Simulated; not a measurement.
# K3NaS2: a line through an energy map

How does the energy of K₃NaS₂ (P-6m2, No. 187; 6 atoms in the cell) vary with shift of K1 along [0 0 1], at c/a of the conventional cell at fixed volume = 1.301?

Method: DFT LDA, scalar-relativistic, plane waves, PAW.

**1. The structure to begin with**

Symmetry: P-6m2, No. 187, hexagonal system. Conventional cell: a = 4.951 Å, b = 4.951 Å, c = 6.802 Å, α = 90.00°, β = 90.00°, γ = 120.00°. Around K (site symmetry 3m) lie 3 Na at 3.32 Å and 6 S at 3.32 to 3.33 Å and 5 K at 3.33 to 3.42 Å. K (site symmetry -6m2) is surrounded by 3 S at 2.86 Å. Around Na (site symmetry -6m2) lie 3 S at 2.86 Å. S (site symmetry -6m2) has 3 Na at 2.86 Å and 6 K at 3.32 Å as nearest neighbours. Around S (site symmetry -6m2) lie 9 K at 2.86 to 3.33 Å.

As a file:

```cif
data_structure
_symmetry_space_group_name_H-M 'P-6m2'
_symmetry_Int_Tables_number 187
_cell_length_a 4.9514
_cell_length_b 4.9514
_cell_length_c 6.8025
_cell_angle_alpha 90.000
_cell_angle_beta 90.000
_cell_angle_gamma 120.000
_cell_volume 144.43
loop_
_atom_site_label
_atom_site_type_symbol
_atom_site_symmetry_multiplicity
_atom_site_Wyckoff_symbol
_atom_site_fract_x
_atom_site_fract_y
_atom_site_fract_z
_atom_site_occupancy
K1 K 2 i 0.66667 0.33333 0.74879 1
K2 K 1 c 0.33333 0.66667 0.00000 1
Na1 Na 1 b 0.00000 0.00000 0.50000 1
S1 S 1 d 0.33333 0.66667 0.50000 1
S2 S 1 a 0.00000 0.00000 0.00000 1
```

It goes back to a database entry, which need not be the stable form.

It is the result of an earlier relaxation at this level (volume 24.07 Å³/atom; gap on the mesh: 2.15 eV).

**2. The scan**

Atoms count from 1 in the order of the input.

The energy is mapped over a free internal coordinate and the cell.

- shift of K1 along [0 0 1], its symmetry partners moved as symmetry demands (measured in the relaxed cell): 7 values from −0.15 to 0.15 Å
- c/a of the conventional cell at fixed volume: 7 values from 1.264 to 1.484

Nothing else is relaxed (all other coordinates fixed). Energies count from the relaxed crystal. Points are written as (first, second).

**3. Grid point (−0.10 Å, 1.301)**

input.yaml

```yaml
crystal:
  lattice:
    - [5.0426492809, 0.0, 0.0]
    - [-2.5213246404, 4.3670623796, 0.0]
    - [0.0, 0.0, 6.5584696547]
  atoms:
    - { symbol: K, position: [0.6666666667, 0.3333333333, 0.73409127] }
    - { symbol: K, position: [0.6666666667, 0.3333333333, 0.26590873] }
    - { symbol: K, position: [0.3333333333, 0.6666666667, 0.0] }
    - { symbol: Na, position: [0.0, 0.0, 0.5] }
    - { symbol: S, position: [0.3333333333, 0.6666666667, 0.5] }
    - { symbol: S, position: [0.0, 0.0, 0.0] }
basis:
  ecutwfc: 520.0
kpoints:
  mp_grid: { grid: [6, 6, 4] }
hamiltonian:
  xc: lda
scf:
  occupations: { method: gaussian, width: 0.05 }
output:
  forces: true
  stress: true
  eigenvalues: true
```

The run is started by

```
$ dft run input.yaml --threads 1 --pin off --max-ram 2048MiB --backend cpu --events-out ev --progress --plain --runs-dir out
```

What it wrote (excerpt; [...] marks lines left out):

```text
Warning: RAYON_NUM_THREADS=1 ignored (pool sized by the plan → 1); use --threads N
[...]
Pseudopotentials: kind: paw
Pseudopotential: K, paw, valence charge 9, recommended cutoff 420 eV (normal), K.paw
Pseudopotential: Na, paw, valence charge 9, recommended cutoff 420 eV (normal), Na.paw
Pseudopotential: S, paw, valence charge 6, recommended cutoff 420 eV (normal), S.paw
Functional definition: SPW92
[...]
Crystal: 6 atoms, lattice volume = 144.428 Å³
Basis set: ecut = 520 eV, 3937 PW (Γ)
Bands: 30, of which v1, the nominal top of the filled ones, is band 24 counted from 1 (23 counted from 0)
Symmetry: 12 space group operations
Space group: P-6m2 (ITA 187), of the structure as read, at distance tolerance 5.2e-5 Å
k-points: 21 of 144 (time reversal used)
[...]
SCF iter   1: F=—  HF=-7700.813519 eV  |F-HF|=—  |Δ(HF+E_count)|=         —  Δρ=7.02e-3  dr2=7.15e-2  ethr=1.77e-3  ⟨swp⟩=7.6  Hψ=3069  notcnv=0
[...]
SCF iter   6: F=-7700.785724 eV  HF=-7700.785724 eV  |F-HF|=2.66e-8  |Δ(HF+E_count)|=   2.15e-7  Δρ=5.78e-6  dr2=5.17e-8  ethr=2.08e-10  ⟨swp⟩=7.9  Hψ=2768  notcnv=0
[...]
SCF converged after 6 iterations
Free energy (F): -7700.785724 eV
[...]
E sigma→0 (E₀):  -7700.785724 eV
Fermi energy:    5.847714 eV
[...]
--- Forces (eV/Å), atoms counted from 1 ---
  atom   1  K     -0.00000000    -0.00000000     0.37978230
  atom   2  K     -0.00000000    -0.00000000    -0.37978230
  atom   3  K      0.00000000    -0.00000000     0.00000000
  atom   4  Na     0.00000000     0.00000000     0.00000000
  atom   5  S      0.00000000    -0.00000000     0.00000000
  atom   6  S     -0.00000000     0.00000000     0.00000000
[...]
--- Stress (GPa, compression-positive) ---
       -1.019696      -0.000000       0.000000
        0.000000      -1.019696       0.000000
        0.000000       0.000000       0.647456
  P = ⅓ Tr σ = -0.4640 GPa (-4.640 kbar)
--- Band table (eV; the first three rows and the last of 21) ---
[...]
```

Wall time 4 s (1 thread of Intel Xeon 6975P-C (Granite Rapids), shared host); peak memory 0.45 GiB.

Energy on the map's scale: 10.4 meV/atom.

**4. Again, with xc pbesol**

Changes to input.yaml since step 3:

```diff
@@ -17,3 +17,3 @@
 hamiltonian:
-  xc: lda
+  xc: pbesol
 scf:
@@ -22,3 +22,3 @@
   forces: true
+  eigenvalues: true
   stress: true
-  eigenvalues: true
```

The run is started by

```
$ dft run input.yaml --threads 1 --pin off --max-ram 2048MiB --backend cpu --events-out ev --progress --plain --runs-dir out
```

What it wrote (excerpt; [...] marks lines left out):

```text
Warning: RAYON_NUM_THREADS=1 ignored (pool sized by the plan → 1); use --threads N
[...]
[... 4 set-up lines as earlier in the session ...]
Functional definition: PBEsol
[...]
Crystal: 6 atoms, lattice volume = 144.428 Å³
Basis set: ecut = 520 eV, 3937 PW (Γ), exchange–correlation on 80×80×100 points (8 copies of the dense FFT grid, shifted against one another)
Bands: 30, of which v1, the nominal top of the filled ones, is band 24 counted from 1 (23 counted from 0)
[... 2 set-up lines as earlier in the session ...]
k-points: 21 of 144 (time reversal used)
[...]
SCF iter   1: F=—  HF=-7799.663831 eV  |F-HF|=—  |Δ(HF+E_count)|=         —  Δρ=3.99e-3  dr2=3.64e-2  ethr=1.77e-3  ⟨swp⟩=7.9  Hψ=2927  notcnv=0
[...]
SCF iter   6: F=-7799.648576 eV  HF=-7799.648576 eV  |F-HF|=1.67e-9  |Δ(HF+E_count)|=   1.03e-6  Δρ=7.78e-6  dr2=9.01e-8  ethr=2.08e-10  ⟨swp⟩=8.6  Hψ=2841  notcnv=0
[...]
SCF converged after 6 iterations
Free energy (F): -7799.648576 eV
[...]
E sigma→0 (E₀):  -7799.648576 eV
Fermi energy:    6.112422 eV
[...]
--- Forces (eV/Å), atoms counted from 1 ---
  atom   1  K     -0.00000000    -0.00000000     0.40944540
  atom   2  K      0.00000000    -0.00000000    -0.40944540
  atom   3  K      0.00000000    -0.00000000     0.00000000
  atom   4  Na    -0.00000000     0.00000000     0.00000000
  atom   5  S     -0.00000000    -0.00000000     0.00000000
  atom   6  S      0.00000000     0.00000000     0.00000000
[...]
--- Stress (GPa, compression-positive) ---
        0.912505       0.000000       0.000000
       -0.000000       0.912505       0.000000
        0.000000       0.000000       2.322438
  P = ⅓ Tr σ = 1.3825 GPa (13.825 kbar)
--- Band table (eV; the first three rows and the last of 21) ---
[...]
```

Run time: 4.1 s. Hardware: 1 thread of Intel Xeon 6975P-C (Granite Rapids), shared host; peak memory 0.47 GiB.

| run | ending | energy change | pressure (GPa) | gap (eV) | force (eV/Å) | cycles | time |
| --- | --- | --- | --- | --- | --- | --- | --- |
| step 3 | converged | - | -0.5 | 2.07 | 0.38 | 6 | 4 s |
| variant | converged | not comparable | 1.4 | 2.25 | 0.41 | 6 | 4.1 s |

After a change of functional the difference of the totals has no physical meaning; the pressure goes from -0.5 to 1.4 GPa, the gap on the mesh goes from 2.07 to 2.25 eV and the largest force goes from 0.38 to 0.41 eV/Å. At this fixed cell a higher pressure means that this functional prefers a larger volume than the reference.

**5. The run at (−0.05 Å, 1.301)**

Changes to input.yaml since step 3:

```diff
@@ -6,4 +6,4 @@
   atoms:
-    - { symbol: K, position: [0.6666666667, 0.3333333333, 0.73409127] }
-    - { symbol: K, position: [0.6666666667, 0.3333333333, 0.26590873] }
+    - { symbol: K, position: [0.6666666667, 0.3333333333, 0.7414415212] }
+    - { symbol: K, position: [0.6666666667, 0.3333333333, 0.2585584788] }
     - { symbol: K, position: [0.3333333333, 0.6666666667, 0.0] }
```

The run is started by

```
$ dft run input.yaml --threads 1 --pin off --max-ram 2048MiB --backend cpu --events-out ev --progress --plain --runs-dir out
```

What it wrote (excerpt; [...] marks lines left out):

```text
Warning: RAYON_NUM_THREADS=1 ignored (pool sized by the plan → 1); use --threads N
[...]
[... 5 set-up lines as earlier in the session ...]
[...]
Crystal: 6 atoms, lattice volume = 144.428 Å³
Basis set: ecut = 520 eV, 3937 PW (Γ)
Bands: 30, of which v1, the nominal top of the filled ones, is band 24 counted from 1 (23 counted from 0)
[... 2 set-up lines as earlier in the session ...]
k-points: 21 of 144 (time reversal used)
[...]
SCF iter   1: F=—  HF=-7700.840775 eV  |F-HF|=—  |Δ(HF+E_count)|=         —  Δρ=7.01e-3  dr2=7.08e-2  ethr=1.77e-3  ⟨swp⟩=7.1  Hψ=3035  notcnv=0
[...]
SCF iter   7: F=-7700.812830 eV  HF=-7700.812830 eV  |F-HF|=1.11e-9  |Δ(HF+E_count)|=   2.90e-8  Δρ=1.85e-6  dr2=4.22e-9  ethr=2.08e-10  ⟨swp⟩=4.0  Hψ=1868  notcnv=0
[...]
SCF converged after 7 iterations
Free energy (F): -7700.812830 eV
[...]
E sigma→0 (E₀):  -7700.812830 eV
Fermi energy:    5.846385 eV
[...]
--- Forces (eV/Å), atoms counted from 1 ---
  atom   1  K     -0.00000000    -0.00000000     0.18443471
  atom   2  K     -0.00000000    -0.00000000    -0.18443471
  atom   3  K      0.00000000    -0.00000000     0.00000000
  atom   4  Na     0.00000000     0.00000000     0.00000000
  atom   5  S      0.00000000    -0.00000000     0.00000000
  atom   6  S      0.00000000     0.00000000     0.00000000
[...]
--- Stress (GPa, compression-positive) ---
       -1.060367       0.000000       0.000000
       -0.000000      -1.060367       0.000000
        0.000000       0.000000       0.595039
  P = ⅓ Tr σ = -0.5086 GPa (-5.086 kbar)
--- Band table (eV; the first three rows and the last of 21) ---
[...]
```

Run time: 4.5 s. Hardware: 1 thread of Intel Xeon 6975P-C (Granite Rapids), shared host; peak memory 0.44 GiB.

On the map this point reads 5.9 meV/atom.

**6. Grid point (0.00 Å, 1.301)**

Changes to input.yaml since step 5:

```diff
@@ -6,4 +6,4 @@
   atoms:
-    - { symbol: K, position: [0.6666666667, 0.3333333333, 0.7414415212] }
-    - { symbol: K, position: [0.6666666667, 0.3333333333, 0.2585584788] }
+    - { symbol: K, position: [0.6666666667, 0.3333333333, 0.7487917724] }
+    - { symbol: K, position: [0.6666666667, 0.3333333333, 0.2512082276] }
     - { symbol: K, position: [0.3333333333, 0.6666666667, 0.0] }
```

The run is started by

```
$ dft run input.yaml --threads 1 --pin off --max-ram 2048MiB --backend cpu --events-out ev --progress --plain --runs-dir out
```

What it wrote (excerpt; [...] marks lines left out):

```text
[...]
SCF converged after 7 iterations
Free energy (F): -7700.821547 eV
[...]
E sigma→0 (E₀):  -7700.821547 eV
Fermi energy:    5.846724 eV
[...]
--- Forces (eV/Å), atoms counted from 1 ---
  atom   1  K     -0.00000000    -0.00000000    -0.00282313
  atom   2  K     -0.00000000    -0.00000000     0.00282313
  atom   3  K      0.00000000    -0.00000000     0.00000000
  atom   4  Na     0.00000000     0.00000000     0.00000000
  atom   5  S     -0.00000000    -0.00000000     0.00000000
  atom   6  S     -0.00000000     0.00000000     0.00000000
[...]
--- Stress (GPa, compression-positive) ---
       -1.079678       0.000000       0.000000
       -0.000000      -1.079678       0.000000
        0.000000       0.000000       0.575512
  P = ⅓ Tr σ = -0.5279 GPa (-5.279 kbar)
--- Band table (eV; the first three rows and the last of 21) ---
[...]
```

Wall time 4.4 s (1 thread of Intel Xeon 6975P-C (Granite Rapids), shared host); peak memory 0.44 GiB.

That is 4.5 meV/atom from the zero.

**7. Point (0.05 Å, 1.301)**

Changes to input.yaml since step 6:

```diff
@@ -6,4 +6,4 @@
   atoms:
-    - { symbol: K, position: [0.6666666667, 0.3333333333, 0.7487917724] }
-    - { symbol: K, position: [0.6666666667, 0.3333333333, 0.2512082276] }
+    - { symbol: K, position: [0.6666666667, 0.3333333333, 0.7561420236] }
+    - { symbol: K, position: [0.6666666667, 0.3333333333, 0.2438579764] }
     - { symbol: K, position: [0.3333333333, 0.6666666667, 0.0] }
```

The run is started by

```
$ dft run input.yaml --threads 1 --pin off --max-ram 2048MiB --backend cpu --events-out ev --progress --plain --runs-dir out
```

What it wrote (excerpt; [...] marks lines left out):

```text
Warning: RAYON_NUM_THREADS=1 ignored (pool sized by the plan → 1); use --threads N
[...]
[... 5 set-up lines as earlier in the session ...]
[...]
Crystal: 6 atoms, lattice volume = 144.428 Å³
Basis set: ecut = 520 eV, 3937 PW (Γ)
Bands: 30, of which v1, the nominal top of the filled ones, is band 24 counted from 1 (23 counted from 0)
[... 2 set-up lines as earlier in the session ...]
k-points: 21 of 144 (time reversal used)
[...]
SCF iter   1: F=—  HF=-7700.839338 eV  |F-HF|=—  |Δ(HF+E_count)|=         —  Δρ=7.03e-3  dr2=7.08e-2  ethr=1.77e-3  ⟨swp⟩=7.4  Hψ=3017  notcnv=0
[...]
SCF iter   7: F=-7700.812329 eV  HF=-7700.812329 eV  |F-HF|=1.78e-9  |Δ(HF+E_count)|=   4.10e-8  Δρ=2.03e-6  dr2=5.37e-9  ethr=2.08e-10  ⟨swp⟩=4.0  Hψ=1869  notcnv=0
[...]
SCF converged after 7 iterations
Free energy (F): -7700.812329 eV
[...]
E sigma→0 (E₀):  -7700.812329 eV
Fermi energy:    5.849047 eV
[...]
--- Forces (eV/Å), atoms counted from 1 ---
  atom   1  K     -0.00000000     0.00000000    -0.18865381
  atom   2  K     -0.00000000    -0.00000000     0.18865381
  atom   3  K      0.00000000    -0.00000000     0.00000000
  atom   4  Na    -0.00000000     0.00000000     0.00000000
  atom   5  S      0.00000000    -0.00000000     0.00000000
  atom   6  S      0.00000000     0.00000000     0.00000000
[...]
--- Stress (GPa, compression-positive) ---
       -1.077376       0.000000       0.000000
       -0.000000      -1.077376       0.000000
        0.000000       0.000000       0.582521
  P = ⅓ Tr σ = -0.5241 GPa (-5.241 kbar)
--- Band table (eV; the first three rows and the last of 21) ---
[...]
```

Wall time 4.5 s (1 thread of Intel Xeon 6975P-C (Granite Rapids), shared host); peak memory 0.44 GiB.

Energy on the map's scale: 6.0 meV/atom.

**8. Grid point (0.10 Å, 1.301)**

Changes to input.yaml since step 7:

```diff
@@ -6,4 +6,4 @@
   atoms:
-    - { symbol: K, position: [0.6666666667, 0.3333333333, 0.7561420236] }
-    - { symbol: K, position: [0.6666666667, 0.3333333333, 0.2438579764] }
+    - { symbol: K, position: [0.6666666667, 0.3333333333, 0.7634922748] }
+    - { symbol: K, position: [0.6666666667, 0.3333333333, 0.2365077252] }
     - { symbol: K, position: [0.3333333333, 0.6666666667, 0.0] }
```

The run is started by

```
$ dft run input.yaml --threads 1 --pin off --max-ram 2048MiB --backend cpu --events-out ev --progress --plain --runs-dir out
```

What it wrote (excerpt; [...] marks lines left out):

```text
Warning: RAYON_NUM_THREADS=1 ignored (pool sized by the plan → 1); use --threads N
[...]
[... 5 set-up lines as earlier in the session ...]
[...]
Crystal: 6 atoms, lattice volume = 144.428 Å³
Basis set: ecut = 520 eV, 3937 PW (Γ)
Bands: 30, of which v1, the nominal top of the filled ones, is band 24 counted from 1 (23 counted from 0)
[... 2 set-up lines as earlier in the session ...]
k-points: 21 of 144 (time reversal used)
[...]
SCF iter   1: F=—  HF=-7700.811166 eV  |F-HF|=—  |Δ(HF+E_count)|=         —  Δρ=7.07e-3  dr2=7.20e-2  ethr=1.77e-3  ⟨swp⟩=7.5  Hψ=3134  notcnv=0
[...]
SCF iter   7: F=-7700.785006 eV  HF=-7700.785006 eV  |F-HF|=1.17e-9  |Δ(HF+E_count)|=   3.01e-8  Δρ=2.04e-6  dr2=4.75e-9  ethr=2.08e-10  ⟨swp⟩=7.0  Hψ=2445  notcnv=0
[...]
SCF converged after 7 iterations
Free energy (F): -7700.785006 eV
[...]
E sigma→0 (E₀):  -7700.785006 eV
Fermi energy:    5.853467 eV
[...]
--- Forces (eV/Å), atoms counted from 1 ---
  atom   1  K      0.00000000     0.00000000    -0.37951907
  atom   2  K      0.00000000     0.00000000     0.37951907
  atom   3  K      0.00000000    -0.00000000     0.00000000
  atom   4  Na    -0.00000000     0.00000000     0.00000000
  atom   5  S      0.00000000    -0.00000000     0.00000000
  atom   6  S      0.00000000     0.00000000     0.00000000
[...]
--- Stress (GPa, compression-positive) ---
       -1.053769      -0.000000       0.000000
        0.000000      -1.053769       0.000000
        0.000000       0.000000       0.618978
  P = ⅓ Tr σ = -0.4962 GPa (-4.962 kbar)
--- Band table (eV; the first three rows and the last of 21) ---
[...]
```

It took 4.3 s on 1 thread of Intel Xeon 6975P-C (Granite Rapids), shared host; peak memory 0.45 GiB.

Energy on the map's scale: 10.6 meV/atom.

**9. Grid point (0.15 Å, 1.301)**

Changes to input.yaml since step 8:

```diff
@@ -6,4 +6,4 @@
   atoms:
-    - { symbol: K, position: [0.6666666667, 0.3333333333, 0.7634922748] }
-    - { symbol: K, position: [0.6666666667, 0.3333333333, 0.2365077252] }
+    - { symbol: K, position: [0.6666666667, 0.3333333333, 0.770842526] }
+    - { symbol: K, position: [0.6666666667, 0.3333333333, 0.229157474] }
     - { symbol: K, position: [0.3333333333, 0.6666666667, 0.0] }
```

The run is started by

```
$ dft run input.yaml --threads 1 --pin off --max-ram 2048MiB --backend cpu --events-out ev --progress --plain --runs-dir out
```

What it wrote (excerpt; [...] marks lines left out):

```text
[...]
SCF converged after 7 iterations
Free energy (F): -7700.738738 eV
[...]
E sigma→0 (E₀):  -7700.738738 eV
Fermi energy:    5.859979 eV
[...]
--- Forces (eV/Å), atoms counted from 1 ---
  atom   1  K     -0.00000000     0.00000000    -0.58316714
  atom   2  K      0.00000000     0.00000000     0.58316714
  atom   3  K     -0.00000000    -0.00000000     0.00000000
  atom   4  Na     0.00000000     0.00000000     0.00000000
  atom   5  S     -0.00000000    -0.00000000     0.00000000
  atom   6  S     -0.00000000     0.00000000     0.00000000
[...]
--- Stress (GPa, compression-positive) ---
       -1.009699       0.000000       0.000000
        0.000000      -1.009699       0.000000
        0.000000       0.000000       0.697603
  P = ⅓ Tr σ = -0.4406 GPa (-4.406 kbar)
--- Band table (eV; the first three rows and the last of 21) ---
[...]
```

Wall time 4.2 s (1 thread of Intel Xeon 6975P-C (Granite Rapids), shared host); peak memory 0.44 GiB.

On the map this point reads 18.3 meV/atom.

**10. What came out**

| shift of K1 along [0 0 1], its symmetry partners moved as symmetry demands (measured in the relaxed cell) (Å) | step | energy (meV/atom) | slope (meV/atom per Å) | pressure (GPa) | band gap on the k-mesh (eV) | largest force on an atom (eV/Å) |
| --- | --- | --- | --- | --- | --- | --- |
| −0.15 | – | 18.2 | −190 | −0.389 | 2.079 | 0.59 |
| −0.10 | 3 | 10.4 | −122 | −0.464 | 2.071 | 0.38 |
| −0.05 | 5 | 5.9 | −59 | −0.509 | 2.064 | 0.18 |
| 0.00 | 6 | 4.5 | 1 | −0.528 | 2.059 | 0.00 |
| 0.05 | 7 | 6.0 | 61 | −0.524 | 2.058 | 0.19 |
| 0.10 | 8 | 10.6 | 122 | −0.496 | 2.060 | 0.38 |
| 0.15 | 9 | 18.3 | 187 | −0.441 | 2.065 | 0.58 |

Energies count from the relaxed crystal. Rows without a step come from runs not printed here or follow by symmetry. Slopes come from the forces and the stress, not from differences of energies.

```csv
run,outcome
"step 4, run with xc pbesol (against step 3)",converged; the pressure goes from -0.5 to 1.4 GPa; the gap on the mesh goes from 2.07 to 2.25 eV
```

What this shows: Along the line the energy is lowest at 0.00 Å, 4.5 meV/atom from the zero. A fit to energies and slopes at the lowest point and its two neighbours puts the minimum at −0.001 Å, with a curvature of about 1200 meV/atom per Å². The highest point, at 0.15 Å, lies 13.8 meV/atom above the lowest. This is one cut through a surface in two coordinates; the map's lowest point lies off it.
